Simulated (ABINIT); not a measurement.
A calculation with ABINIT 10.8.3 (patched build) of Cu3O2 (native input, structure from a POSCAR):

Contents of run.abi:

```
# Pseudopotentials
pp_dirpath "./"
pseudos "Cu.GGA_PBE-JTH.xml, O.GGA_PBE-JTH.xml"

# Structure
structure "poscar:POSCAR"
natom 5

# Plane-wave basis
ecut 26.0
pawecutdg 48.0
pawxcdev 0

# k points
kptopt 1
ngkpt 9 9 9
nshiftk 1
shiftk 0.0 0.0 0.0

# Exchange and correlation
ixc 11

# Bands and occupations
nband 42
occopt 3
tsmear 0.05 eV

# SCF cycle
nstep 100
tolvrs 1.0e-9

# Output
iomode 3
prtwf 0
prtden 0
prteig 0
prtebands 0
```

Contents of POSCAR:

```
Cu3O2
1.0
   -2.0229820000      2.0229820000      3.6736170000
    2.0229820000     -2.0229820000      3.6736170000
    2.0229820000      2.0229820000     -3.6736170000
Cu O
3 2
Direct
    0.0000000000      0.0000000000      0.0000000000  Cu
    0.7500000000      0.2500000000      0.5000000000  Cu
    0.2500000000      0.7500000000      0.5000000000  Cu
    0.5000000000      0.0000000000      0.5000000000  O
    0.0000000000      0.5000000000      0.5000000000  O
```

Potentials or basis: JTH PAW PBE v2.0.

Run with:

```bash
$ abinit run.abi > log 2>&1
```

The cell comes from a database or a generator and needn't be the stable form of this composition.

Write the same calculation in another form: ASE script, Cartesian positions.

As run:

The input run.py:

```python
import json, os
import numpy as np
from ase.units import GPa
from ase.calculators.abinit import Abinit, AbinitProfile
from ase.io import read

atoms = read('Cu3O2.xyz')

profile = AbinitProfile(command='abinit', pp_paths=[os.path.abspath('pseudos')])
params = dict(
    pps='pawxml', xc='PBE',
    ecut=707.496,
    pawecutdg=1306.1465,
    pawxcdev=0,
    kptopt=1,
    ngkpt=[9, 9, 9],
    nshiftk=1,
    shiftk=[0.0, 0.0, 0.0],
    ixc=11,
    nband=42,
    occopt=3,
    tsmear=0.05,
    nstep=100,
    tolvrs=1e-09,
    prtwf=0,
    prtden=0,
)

atoms.calc = Abinit(profile=profile, directory='run', **params)
energy = atoms.get_potential_energy()
forces = atoms.get_forces()
stress = atoms.get_stress()
print(f'energy {energy:.6f} eV')
print('forces (eV/A)')
print(np.round(forces, 5))
print('stress (GPa, Voigt, tension positive)', np.round(stress / GPa, 4))
json.dump(dict(energy=energy, forces=forces.tolist(), stress=stress.tolist(), cell=atoms.cell.tolist(), frac=atoms.get_scaled_positions(wrap=False).tolist()), open('results.json', 'w'))
```

The input Cu3O2.xyz:

```xyz
5
Lattice="-2.0229820000 2.0229820000 3.6736170000 2.0229820000 -2.0229820000 3.6736170000 2.0229820000 2.0229820000 -3.6736170000" Properties=species:S:1:pos:R:3 pbc="T T T"
Cu     0.0000000000      0.0000000000      0.0000000000
Cu     0.0000000000      2.0229820000      1.8368085000
Cu     2.0229820000      0.0000000000      1.8368085000
O      0.0000000000      2.0229820000      0.0000000000
O      2.0229820000      0.0000000000      0.0000000000
```

Potentials or basis: JTH PAW PBE v2.0.

The run is started by

```sh
$ python run.py
```

Both were run:

|  | native input, structure from a POSCAR | ASE script, Cartesian positions |
| --- | --- | --- |
| Pressure | 0.6 GPa | 0.6 GPa |
| Band gap on the k mesh | none (metal or under the smearing width) | none (metal or under the smearing width) |
| Valence electrons inside the program's atomic spheres | Cu 17.28, 17.36; O 4.53 | Cu 17.28, 17.36; O 4.53 |

Keys that steer only the numerical path or the files written may differ.

Caveat: an odd number of electrons without spin polarisation forces a metal; a magnetic or distorted state may lie lower; the run has no spin polarisation; semilocal functionals often make such compounds metallic where correlation or magnetic order opens a gap, which also shifts bond lengths.

Of two timed runs behind this (PBE single point; inputs of 5 atoms), the shorter took 11 min of wall time and the longer 12 min, on one thread of Arm Neoverse V2. The hosts were shared with other jobs, which can slow a run.
